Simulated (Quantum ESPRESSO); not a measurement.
**CoIr: band structure with PBEsol**

The system is CoIr.

```
CELL_PARAMETERS angstrom
2.67464 0.00000 0.00000
-1.33732 2.31631 0.00000
0.00000 0.00000 4.10252
ATOMIC_POSITIONS crystal
Ir 0.66667 0.33333 0.50000
Co 0.00000 0.00000 0.00000
```

The cell comes from a database or a generator and needn't be the stable form of this composition.

```yaml
Program: Quantum ESPRESSO 7.5
Task: band structure
Functional: PBEsol
Potentials_or_basis: GBRV 1.5 PBEsol
Cutoff: 762 eV
Density_cutoff: 6095 eV
k_mesh: 11 × 11 × 7
Occupations: fermi-dirac, width 0.05 eV
Spin: collinear spin, ferromagnetic start
Starting_moments: "[0.6, 2.0] μB"
Mixing_beta: 0.3
Most_SCF_iterations: 120
SCF_threshold: 4e-10 Ry
```

| Quantity | Value |
| --- | --- |
| Pressure | -4.2 GPa |
| Band gap on the k mesh | none (metal or under the smearing width) |
| Net moment | 2.04 μB per cell |
| Absolute moment | 2.22 μB per cell |
| Site moments | Ir +0.33; Co +1.77 μB |
| Valence electrons inside the program's atomic spheres | Ir 12.32; Co 15.75 |

Stress tensor (GPa, compression positive):
```
-6.96  0.00  0.00
 0.00 -6.96  0.00
 0.00  0.00  1.28
```

Levels at the corners of the path, in eV from the Fermi level:
Spin up:
| point | band 14 | band 15 | band 16 | band 17 | band 18 | band 19 | band 20 | band 21 |
| --- | --- | --- | --- | --- | --- | --- | --- | --- |
| Γ | -2.58 | -2.48 | -2.48 | -0.02 | -0.02 | 0.13 | 7.75 | 11.18 |
| M | -2.37 | -1.31 | 0.18 | 1.10 | 1.42 | 4.68 | 9.02 | 9.29 |
| K | -2.06 | -1.02 | -0.51 | -0.35 | 4.25 | 4.45 | 5.46 | 11.17 |
| Γ | -2.58 | -2.48 | -2.48 | -0.02 | -0.02 | 0.13 | 7.75 | 11.18 |
| A | -3.04 | -3.04 | -1.46 | -1.46 | -0.13 | -0.13 | 11.18 | 13.33 |
| L | -1.55 | -1.17 | -0.54 | 1.07 | 1.44 | 1.76 | 7.71 | 7.71 |
| H | -2.25 | -2.07 | -1.06 | 0.00 | 4.37 | 7.02 | 7.55 | 7.82 |
| A | -3.04 | -3.04 | -1.46 | -1.46 | -0.13 | -0.13 | 11.18 | 13.33 |
| L | -1.55 | -1.17 | -0.54 | 1.07 | 1.44 | 1.76 | 7.71 | 7.71 |
| M | -2.37 | -1.31 | 0.18 | 1.10 | 1.42 | 4.68 | 9.02 | 9.29 |
| K | -2.06 | -1.02 | -0.51 | -0.35 | 4.25 | 4.45 | 5.46 | 11.17 |
| H | -2.25 | -2.07 | -1.06 | 0.00 | 4.37 | 7.02 | 7.55 | 7.82 |
Spin down:
| point | band 11 | band 12 | band 13 | band 14 | band 15 | band 16 | band 17 | band 18 | band 19 | band 20 |
| --- | --- | --- | --- | --- | --- | --- | --- | --- | --- | --- |
| Γ | -3.21 | -1.30 | -1.20 | -1.20 | -0.79 | -0.79 | 0.19 | 0.91 | 0.91 | 8.33 |
| M | -2.61 | -2.56 | -1.37 | -0.91 | 0.74 | 1.43 | 1.70 | 2.38 | 4.96 | 9.34 |
| K | -4.19 | -3.85 | -1.37 | -0.66 | 0.64 | 0.95 | 1.13 | 4.58 | 4.98 | 5.85 |
| Γ | -3.21 | -1.30 | -1.20 | -1.20 | -0.79 | -0.79 | 0.19 | 0.91 | 0.91 | 8.33 |
| A | -3.42 | -3.42 | -1.66 | -1.66 | -1.50 | 0.28 | 0.28 | 0.65 | 0.65 | 11.14 |
| L | -2.39 | -1.45 | -0.54 | -0.28 | -0.09 | 0.81 | 1.72 | 1.83 | 2.41 | 8.10 |
| H | -3.89 | -3.63 | -1.69 | -0.89 | -0.47 | 0.70 | 0.95 | 5.12 | 7.51 | 8.02 |
| A | -3.42 | -3.42 | -1.66 | -1.66 | -1.50 | 0.28 | 0.28 | 0.65 | 0.65 | 11.14 |
| L | -2.39 | -1.45 | -0.54 | -0.28 | -0.09 | 0.81 | 1.72 | 1.83 | 2.41 | 8.10 |
| M | -2.61 | -2.56 | -1.37 | -0.91 | 0.74 | 1.43 | 1.70 | 2.38 | 4.96 | 9.34 |
| K | -4.19 | -3.85 | -1.37 | -0.66 | 0.64 | 0.95 | 1.13 | 4.58 | 4.98 | 5.85 |
| H | -3.89 | -3.63 | -1.69 | -0.89 | -0.47 | 0.70 | 0.95 | 5.12 | 7.51 | 8.02 |

Wall time 61 s on 2 MPI ranks on Intel(R) Xeon(R) Processor @ 2.70GHz, on a shared host, peak memory 0.3 GiB a rank.

Caveat: spin-orbit coupling is left out, which moves the levels of the heavy elements.
